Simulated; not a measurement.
# SrCaZnWO6: single points about a listed cell

Aim: see how energy, forces, stress and gap of SrCaZnWO6 answer to further strains and shifts. Nothing is relaxed unless a step says so.

Program: an electronic-structure code. Level of theory: DFT PBEsol, scalar-relativistic, plane waves, PAW. These are calculated values, not measurements.

## (1) The starting structure

The structure is cubic, space group F-43m (No. 216). Conventional cell: a = 8.018 Å, b = 8.018 Å, c = 8.018 Å, α = 90.00°, β = 90.00°, γ = 90.00°. Around Sr (site symmetry -43m) lie 12 O at 2.84 Å. Ca (site symmetry -43m) has 12 O at 2.84 Å as nearest neighbours. Zn (site symmetry -43m) is surrounded by 6 O at 2.07 Å. W (site symmetry -43m) is surrounded by 6 O at 1.94 Å. O (site symmetry 2mm) is surrounded by 1 W at 1.94 Å and 1 Zn at 2.07 Å.

Coordinates:

```
CELL_PARAMETERS angstrom
0.00000 4.00885 4.00885
4.00885 0.00000 4.00885
4.00885 4.00885 0.00000
ATOMIC_POSITIONS crystal
Sr 0.25000 0.25000 0.25000
Ca 0.75000 0.75000 0.75000
Zn 0.00000 0.00000 0.00000
W 0.50000 0.50000 0.50000
O 0.74201 0.25799 0.25799
O 0.25799 0.74201 0.74201
O 0.74201 0.74201 0.25799
O 0.25799 0.25799 0.74201
O 0.25799 0.74201 0.25799
O 0.74201 0.25799 0.74201
```

The structure comes from the Materials Project (structure only).

## (2) A first look at the start

File input.yaml:

```yaml
crystal:
  lattice:
    - [0.0, 4.00884586, 4.00884586]
    - [4.00884586, 0.0, 4.00884586]
    - [4.00884586, 4.00884586, 0.0]
  atoms:
    - { symbol: Sr, position: [0.25, 0.25, 0.25] }
    - { symbol: Ca, position: [0.75, 0.75, 0.75] }
    - { symbol: Zn, position: [0.0, 0.0, 0.0] }
    - { symbol: W, position: [0.5, 0.5, 0.5] }
    - { symbol: O, position: [0.74201031, 0.25798969, 0.25798969] }
    - { symbol: O, position: [0.25798969, 0.74201031, 0.74201031] }
    - { symbol: O, position: [0.74201031, 0.74201031, 0.25798969] }
    - { symbol: O, position: [0.25798969, 0.25798969, 0.74201031] }
    - { symbol: O, position: [0.25798969, 0.74201031, 0.25798969] }
    - { symbol: O, position: [0.74201031, 0.25798969, 0.74201031] }
basis:
  ecutwfc: 420
kpoints:
  mp_grid: { grid: [4, 4, 4] }
hamiltonian:
  xc: pbesol
scf:
  occupations: { method: gaussian, width: 0.1 }
output:
  forces: true
  stress: true
  eigenvalues: true
```

On the command line:

```bash
> dft run input.yaml --threads 2 --pin off --max-ram 3584MiB --backend cpu --events-out ev --progress --plain --runs-dir out
```

Standard output, cut to the lines that bear on the results:

```text
Warning: RAYON_NUM_THREADS=2 ignored (pool sized by the plan → 2); use --threads N
[...]
Pseudopotentials: kind: paw
Pseudopotential: Sr, paw, valence charge 10, recommended cutoff 420 eV (normal), Sr.paw
Pseudopotential: Ca, paw, valence charge 10, recommended cutoff 420 eV (normal), Ca.paw
Pseudopotential: Zn, paw, valence charge 12, recommended cutoff 420 eV (normal), Zn.paw
Pseudopotential: W, paw, valence charge 14, recommended cutoff 420 eV (normal), W.paw
Pseudopotential: O, paw, valence charge 6, recommended cutoff 420 eV (normal), O.paw
Functional definition: PBEsol
[...]
Crystal: 10 atoms, lattice volume = 128.851 Å³
Basis set: ecut = 420 eV, 2565 PW (Γ), exchange–correlation on 80×80×80 points (8 copies of the dense FFT grid, shifted against one another)
Bands: 51, of which v1, the nominal top of the filled ones, is band 41 counted from 1 (40 counted from 0)
Symmetry: 24 space group operations
Space group: F-43m (ITA 216), of the structure as read, at distance tolerance 5.1e-5 Å
k-points: 8 of 64 (time reversal used)
[...]
SCF iter   1: F=—  HF=-22197.644125 eV  |F-HF|=—  |Δ(HF+E_count)|=         —  Δρ=1.61e-2  dr2=2.81e-1  ethr=1.77e-3  ⟨swp⟩=10.9  Hψ=2118  notcnv=0  defer=1
[...]
SCF iter   8: F=-22197.576903 eV  HF=-22197.576903 eV  |F-HF|=2.21e-9  |Δ(HF+E_count)|=   5.34e-9  Δρ=1.59e-6  dr2=3.90e-9  ethr=1.22e-10  ⟨swp⟩=7.9  Hψ=1598  notcnv=0
[...]
SCF converged after 8 iterations
Free energy (F): -22197.576903 eV
[...]
E sigma→0 (E₀):  -22197.576903 eV
Fermi energy:    10.090832 eV
[...]
--- Forces (eV/Å), atoms counted from 1 ---
  atom   1  Sr     0.00000000    -0.00000000    -0.00000000
  atom   2  Ca    -0.00000000     0.00000000    -0.00000000
  atom   3  Zn     0.00000000    -0.00000000     0.00000000
  atom   4  W     -0.00000000     0.00000000    -0.00000000
  atom   5  O      0.65548730     0.00000000    -0.00000000
  atom   6  O     -0.65548730    -0.00000000     0.00000000
  atom   7  O      0.00000000    -0.00000000    -0.65548730
  atom   8  O      0.00000000     0.00000000     0.65548730
[...]
--- Stress (GPa, compression-positive) ---
       -9.098281      -0.000000      -0.000000
        0.000000      -9.098281       0.000000
       -0.000000       0.000000      -9.098281
  P = ⅓ Tr σ = -9.0983 GPa (-90.983 kbar)
--- Band table (eV; the first three rows and the last of 8) ---
[...]
```

Run time: 1.9 s. Hardware: 2 threads of Intel Xeon 6975P-C (Granite Rapids), shared host; peak memory 0.47 GiB.

From the probe: pressure -9.1 GPa, largest force 0.66 eV/Å, gap on this mesh 2.73 eV. The gap decides the next run's mesh: 6×6×6 points and a smearing of 0.02 eV.

## (3) Reference: the cell as listed

input.yaml, as its differences from that of step 2:

```diff
@@ -19,3 +19,3 @@
 kpoints:
-  mp_grid: { grid: [4, 4, 4] }
+  mp_grid: { grid: [6, 6, 6] }
 hamiltonian:
@@ -23,3 +23,3 @@
 scf:
-  occupations: { method: gaussian, width: 0.1 }
+  occupations: { method: gaussian, width: 0.02 }
 output:
@@ -28 +28,6 @@
   eigenvalues: true
+  populations: true
+  write_density: true
+  write_potential: true
+  elf: true
+  volumetric_format: npy
```

On the command line:

```bash
> dft run input.yaml --threads 2 --pin off --max-ram 3584MiB --backend cpu --events-out ev --progress --plain --runs-dir out
```

Standard output, cut to the lines that bear on the results:

```text
Warning: RAYON_NUM_THREADS=2 ignored (pool sized by the plan → 2); use --threads N
[...]
[... 7 set-up lines as earlier in the session ...]
[...]
Crystal: 10 atoms, lattice volume = 128.851 Å³
Basis set: ecut = 420 eV, 2565 PW (Γ), exchange–correlation on 80×80×80 points (8 copies of the dense FFT grid, shifted against one another)
Bands: 51, of which v1, the nominal top of the filled ones, is band 41 counted from 1 (40 counted from 0)
[...]
  atom   2  Ca    -0.00000000     0.00000000     0.00000000
  atom   3  Zn     0.00000000    -0.00000000     0.00000000
  atom   4  W     -0.00000000     0.00000000    -0.00000000
  atom   5  O      0.65418091     0.00000000    -0.00000000
  atom   6  O     -0.65418091    -0.00000000    -0.00000000
  atom   7  O      0.00000000    -0.00000000    -0.65418091
  atom   8  O     -0.00000000     0.00000000     0.65418091
[...]
--- Stress (GPa, compression-positive) ---
       -9.098881       0.000000      -0.000000
       -0.000000      -9.098881       0.000000
       -0.000000       0.000000      -9.098881
  P = ⅓ Tr σ = -9.0989 GPa (-90.989 kbar)
--- Band table (eV; the first three rows and the last of 16) ---
[...]
--- Löwdin populations: 10 sites ---
  site symbol       q [e]
     0     Sr      8.3039
     1     Ca      8.3155
     2     Zn     10.5199
     3      W     12.3618
     4      O      6.9488
     5      O      6.9488
     6      O      6.9488
     7      O      6.9488
     8      O      6.9488
     9      O      6.9488
  spilling = 0.009834 (of n_electrons = 82.000000)
```

Wall time 4.5 s (2 threads of Intel Xeon 6975P-C (Granite Rapids), shared host); peak memory 0.52 GiB.

Site by site:

```tsv
atom	Löwdin electrons
Sr1	8.30
Ca2	8.32
Zn3	10.52
W4	12.36
O5	6.95
O6	6.95
O7	6.95
O8	6.95
O9	6.95
O10	6.95
```

The Löwdin counts miss 0.81 of the 82 electrons, which the atomic orbitals do not span, so they are no charges.

Axes a, b and c in the maps are those of this run's conventional cell (a, b, c = 8.018, 8.018, 8.018 Å).

Density in a lattice plane of the grid's cell (edges 8.02 and 8.02 Å, at 0.000 of the third edge), which holds Zn and W and O.

Ten even steps from '0' (0.03 e/Å³) to '9' (46.41 e/Å³):
```
200000000000100000000000
000000000000000000000000
000000000000000000000000
000000000000100000000000
110000000001110000000001
100000000000000000000000
000000000000000000000000
000000000000000000000000
100000000000200000000000
010001100003930000110001
100000000000200000000000
000000000000000000000000
000000000000000000000000
100000000000000000000000
110000000001110000000001
000000000000100000000000
000000000000000000000000
000000000000000000000000
200000000000100000000000
930000110001010001100003
```
Columns run along the first of these edges and rows up along the second, over one cell in 24 and 20 even steps from the bottom left corner. Atoms in the plane (fractional): Zn at (0.00, 0.00), Zn at (0.50, 0.50), W at (0.00, 0.50), W at (0.50, 0.00), O at (0.26, 0.00), O at (0.76, 0.50), O at (0.24, 0.50), O at (0.74, 0.00), O at (0.00, 0.26), O at (0.50, 0.76), O at (0.00, 0.74), O at (0.50, 0.24).

ELF in the same plane.

Ten even steps from '0' (0.00) to '9' (0.82):
```
001289999368786399998210
111148985224542258984111
553102421257775212420135
998400001599799510000489
389710001798389710001798
799510000489998400001599
775212420135553102421257
542258984111111148985224
786399998210001289999368
057396389210001298369375
786399998210001289999368
542258984111111148985224
775212420135553102421257
799510000489998400001599
389710001798389710001798
998400001599799510000489
553102421257775212420135
111148985224542258984111
001289999368786399998210
001298369375057396389210
```
Columns run along the first of these edges and rows up along the second, over one cell in 24 and 20 even steps from the bottom left corner. Atoms in the plane (fractional): Zn at (0.00, 0.00), Zn at (0.50, 0.50), W at (0.00, 0.50), W at (0.50, 0.00), O at (0.26, 0.00), O at (0.76, 0.50), O at (0.24, 0.50), O at (0.74, 0.00), O at (0.00, 0.26), O at (0.50, 0.76), O at (0.00, 0.74), O at (0.50, 0.24).

Both are smooth fields of the valence electrons: close to the nuclei they are not physical.

Maxima of ELF outside the ion cores: 0.84 in the shell around O, 0.6 Å from O; 0.83 beside O, off the lines to its neighbours, 0.6 Å from O.

## (4) Variant: hubbard.sites [{species: W, l: d, u_eff: 8.0}], hubbard.double_counting fll

input.yaml, as its differences from that of step 3:

```diff
@@ -22,2 +22,3 @@
   xc: pbesol
+  hubbard: { sites: [{ species: W, l: d, u_eff: 8.0 }], double_counting: fll }
 scf:
@@ -26,8 +27,3 @@
   forces: true
+  eigenvalues: true
   stress: true
-  eigenvalues: true
-  populations: true
-  write_density: true
-  write_potential: true
-  elf: true
-  volumetric_format: npy
```

On the command line:

```bash
> dft run input.yaml --threads 2 --pin off --max-ram 3584MiB --backend cpu --events-out ev --progress --plain --runs-dir out
```

Standard output, cut to the lines that bear on the results:

```text
Warning: RAYON_NUM_THREADS=2 ignored (pool sized by the plan → 2); use --threads N
Sr: projections on atomic orbitals take those of the free atom [Ar 3d10] 4s2 4p6 5s2, of charge +0.00 (hamiltonian.pseudopotentials.projection_atoms); the dataset's partial waves leave at most 2.8e-6 of an orbital's norm unspanned inside its sphere
Ca: projections on atomic orbitals take those of the free atom [Ne] 3s2 3p6 4s2, of charge +0.00 (hamiltonian.pseudopotentials.projection_atoms); the dataset's partial waves leave at most 2.9e-7 of an orbital's norm unspanned inside its sphere
Zn: projections on atomic orbitals take those of the free atom [Ar] 3d10 4s2, of charge +0.00 (hamiltonian.pseudopotentials.projection_atoms); the dataset's partial waves leave at most 6.8e-7 of an orbital's norm unspanned inside its sphere
[...]
SCF converged after 11 iterations
Free energy (F): -22188.192300 eV
[...]
E sigma→0 (E₀):  -22188.192300 eV
Fermi energy:    10.278674 eV
[...]
--- Forces (eV/Å), atoms counted from 1 ---
  atom   1  Sr     0.00000000    -0.00000000     0.00000000
  atom   2  Ca    -0.00000000    -0.00000000     0.00000000
  atom   3  Zn     0.00000000    -0.00000000    -0.00000000
  atom   4  W     -0.00000000     0.00000000    -0.00000000
  atom   5  O      0.65714190     0.00000000     0.00000000
  atom   6  O     -0.65714190    -0.00000000     0.00000000
  atom   7  O      0.00000000    -0.00000000    -0.65714190
  atom   8  O     -0.00000000     0.00000000     0.65714190
[...]
--- Stress (GPa, compression-positive) ---
       -8.749735      -0.000000      -0.000000
       -0.000000      -8.749735       0.000000
       -0.000000       0.000000      -8.749735
  P = ⅓ Tr σ = -8.7497 GPa (-87.497 kbar)
--- Band table (eV; the first three rows and the last of 16) ---
[...]
Occupation matrices written to <dir>
```

Wall time 5.7 s (2 threads of Intel Xeon 6975P-C (Granite Rapids), shared host); peak memory 0.57 GiB.

```tsv
run	ending	energy change	pressure (GPa)	gap (eV)	force (eV/Å)	cycles	time
step 3	converged	0	-9.1	2.74	0.65	8	4.5 s
variant	converged	+938.6 meV/atom (U changed: no physical gain or loss)	-8.7	3.02	0.66	11	5.7 s
```

Changing the Hubbard U moves the energy by +938.6 meV/atom, and the pressure goes from -9.1 to -8.7 GPa and the gap on the mesh goes from 2.74 to 3.02 eV. The U term adds an energy of its own, so the shift says nothing about which run is better. U shifts the shell's levels, filled ones down and empty ones up, which widens the gap here.

## (5) A change within a subgroup

The change: strain xx, yy, zz, yz, xz, xy = +3.4, +3.4, +1.9, +0.1, +0.1, -0.8 %; atoms moved by 0.10 Å root mean square, at most 0.20 Å.

File input.yaml:

```yaml
crystal:
  lattice:
    - [-0.0278213903, 4.1503180304, 4.0901853425]
    - [4.1503180304, -0.0278213903, 4.0901853425]
    - [4.1106304564, 4.1106304564, 0.0118661837]
  atoms:
    - { symbol: Sr, position: [0.2546309859, 0.2546309859, 0.2481698504] }
    - { symbol: Ca, position: [0.7367427489, 0.7367427489, 0.7731535716] }
    - { symbol: Zn, position: [0.0001653933, 0.0001653933, -0.0353208106] }
    - { symbol: W, position: [0.5078971492, 0.5078971492, 0.491101953] }
    - { symbol: O, position: [0.7567204352, 0.2491228638, 0.266893469] }
    - { symbol: O, position: [0.2577667368, 0.7405598601, 0.7511057792] }
    - { symbol: O, position: [0.7447210727, 0.7447210727, 0.2588305637] }
    - { symbol: O, position: [0.2516727541, 0.2516727541, 0.7280663753] }
    - { symbol: O, position: [0.2491228638, 0.7567204352, 0.266893469] }
    - { symbol: O, position: [0.7405598601, 0.2577667368, 0.7511057792] }
basis:
  ecutwfc: 420
kpoints:
  mp_grid: { grid: [6, 6, 6] }
hamiltonian:
  xc: pbesol
scf:
  occupations: { method: gaussian, width: 0.02 }
output:
  forces: true
  stress: true
  eigenvalues: true
```

On the command line:

```bash
> dft run input.yaml --threads 2 --pin off --max-ram 3584MiB --backend cpu --events-out ev --progress --plain --runs-dir out
```

Standard output, cut to the lines that bear on the results:

```text
Warning: RAYON_NUM_THREADS=2 ignored (pool sized by the plan → 2); use --threads N
[...]
[... 7 set-up lines as earlier in the session ...]
[...]
Crystal: 10 atoms, lattice volume = 140.292 Å³
Basis set: ecut = 420 eV, 2733 PW (Γ), exchange–correlation on 80×80×80 points (8 copies of the dense FFT grid, shifted against one another)
Bands: 51, of which v1, the nominal top of the filled ones, is band 41 counted from 1 (40 counted from 0)
[...]
SCF converged after 8 iterations
Free energy (F): -22196.033595 eV
[...]
E sigma→0 (E₀):  -22196.033595 eV
Fermi energy:    8.751776 eV
[...]
--- Forces (eV/Å), atoms counted from 1 ---
  atom   1  Sr    -0.04216186    -0.04216186    -0.16091967
  atom   2  Ca    -0.19823855    -0.19823855     0.11201934
  atom   3  Zn     0.77116498     0.77116498     0.34951277
  atom   4  W     -0.51951612    -0.51951612    -1.35589398
  atom   5  O      2.38183974    -0.65531467     0.28752682
  atom   6  O     -2.29734767     0.42234461    -0.10911358
  atom   7  O     -0.09704809    -0.09704809    -1.63111879
  atom   8  O      0.23425539     0.23425539     2.32959914
[...]
--- Stress (GPa, compression-positive) ---
      -19.629771       2.097835      -0.768276
        2.097835     -19.629771      -0.768276
       -0.768276      -0.768276     -18.687806
  P = ⅓ Tr σ = -19.3158 GPa (-193.158 kbar)
--- Band table (eV; the first three rows and the last of 68) ---
[...]
```

It took 14 s on 2 threads of Intel Xeon 6975P-C (Granite Rapids), shared host; peak memory 0.69 GiB.

## (6) The same system, input altered

input.yaml, as its differences from that of step 5:

```diff
@@ -22,7 +22,10 @@
   xc: pbesol
+  dispersion: d3bj
 scf:
   occupations: { method: gaussian, width: 0.02 }
+  mixing: { preconditioner: ldos }
+  convergence: { dr2_threshold: 0.0001 }
 output:
   forces: true
+  eigenvalues: true
   stress: true
-  eigenvalues: true
```

On the command line:

```bash
> dft run input.yaml --threads 2 --pin off --max-ram 3584MiB --backend cpu --events-out ev --progress --plain --runs-dir out
```

Standard output, cut to the lines that bear on the results:

```text
Warning: scf.convergence.dr2_threshold = 1e-4 eV is looser than this run's default, which is 1e-7 eV or tighter. The error in the forces grows as the threshold's square root, so leave the key out unless less accurate forces are enough
Warning: output.stress: scf.convergence.dr2_threshold = 1e-4 eV is looser than the 1e-9 eV advised for a printed stress (1e-10 eV for each atom of the cell: 10). What an SCF threshold leaves in a stress goes as its square root, and in the free energy as the threshold itself, and one [...]
Warning: RAYON_NUM_THREADS=2 ignored (pool sized by the plan → 2); use --threads N
[...]
[... 7 set-up lines as earlier in the session ...]
[...]
k-points: 68 of 216 (time reversal used)
[...]
SCF iter   1: F=—  HF=-22197.993930 eV  |F-HF|=—  |Δ(HF+E_count)|=         —  Δρ=1.59e-2  dr2=3.17e-1  ethr=1.77e-3  ⟨swp⟩=9.7  Hψ=17608  notcnv=0  defer=6
[...]
SCF iter   6: F=-22197.923483 eV  HF=-22197.923518 eV  |F-HF|=3.48e-5  |Δ(HF+E_count)|=   3.98e-5  Δρ=1.94e-4  dr2=4.71e-5  ethr=1.22e-7  ⟨swp⟩=9.3  Hψ=15969  notcnv=0
[...]
SCF converged after 6 iterations
Free energy (F): -22197.923483 eV
[...]
E sigma→0 (E₀):  -22197.923483 eV
Fermi energy:    8.750559 eV
[...]
--- Forces (eV/Å), atoms counted from 1 ---
  atom   1  Sr    -0.04191715    -0.04191715    -0.16035821
  atom   2  Ca    -0.19699473    -0.19699473     0.10980271
  atom   3  Zn     0.77014659     0.77014659     0.34934886
  atom   4  W     -0.51670830    -0.51670830    -1.35673678
  atom   5  O      2.38140223    -0.65536712     0.28783555
  atom   6  O     -2.29866343     0.42204844    -0.10884918
  atom   7  O     -0.09748760    -0.09748760    -1.63129667
  atom   8  O      0.23390839     0.23390839     2.33080755
[...]
--- Stress (GPa, compression-positive) ---
      -21.879411       2.096284      -0.768485
        2.096284     -21.879411      -0.768485
       -0.768484      -0.768484     -20.942040
  P = ⅓ Tr σ = -21.5670 GPa (-215.670 kbar)
--- Band table (eV; the first three rows and the last of 68) ---
[...]
```

It took 14 s on 2 threads of Intel Xeon 6975P-C (Granite Rapids), shared host; peak memory 0.7 GiB.

## (7) A look at that input

The run converged and reported no error, with warnings (band edge not confirmed under output density, force scf threshold loose, stress scf threshold loose). Its log warns: «scf.convergence.dr2_threshold = 1e-4 eV is looser than this run's default, which is 1e-7 eV or tighter. The error in the forces grows as the threshold's square root ...»

Look at the input: scf.convergence.dr2_threshold is 0.0001. The tolerance lets an unconverged density pass as converged.

The way back: delete scf.convergence.dr2_threshold (the default then holds).

```tsv
run	ending	energy change	pressure (GPa)	gap (eV)	force (eV/Å)	cycles	time
step 5	converged	0	-19.3	2.21	2.49	8	14 s
altered	converged	-189.0 meV/atom (offset of the dispersion model)	-21.6	2.21	2.49	6	14 s
```

Changing the dispersion term, mixing and convergence setting moves the energy by -189.0 meV/atom, and the pressure goes from -19.3 to -21.6 GPa. The dispersion term adds attraction between atoms and pulls the pressure down. Cost: 6 SCF cycles against 8.

## (8) Results

```
step                        case  energy (meV/atom)  pressure (GPa)  largest force (eV/Å)  gap on the mesh (eV)
                     listed cell                  0            -9.1                  0.65                  2.74
   5  a change within a subgroup             +154.5           -19.3                  2.49                  2.21
```

Energies are counted from the listed cell, with the smearing taken to zero. 

The listed cell carries -9.1 GPa and forces up to 0.65 eV/Å at this level, so it is not this functional's equilibrium. No comparable point lies below the listed cell. Spin-orbit coupling is left out, which matters for the bands of W.
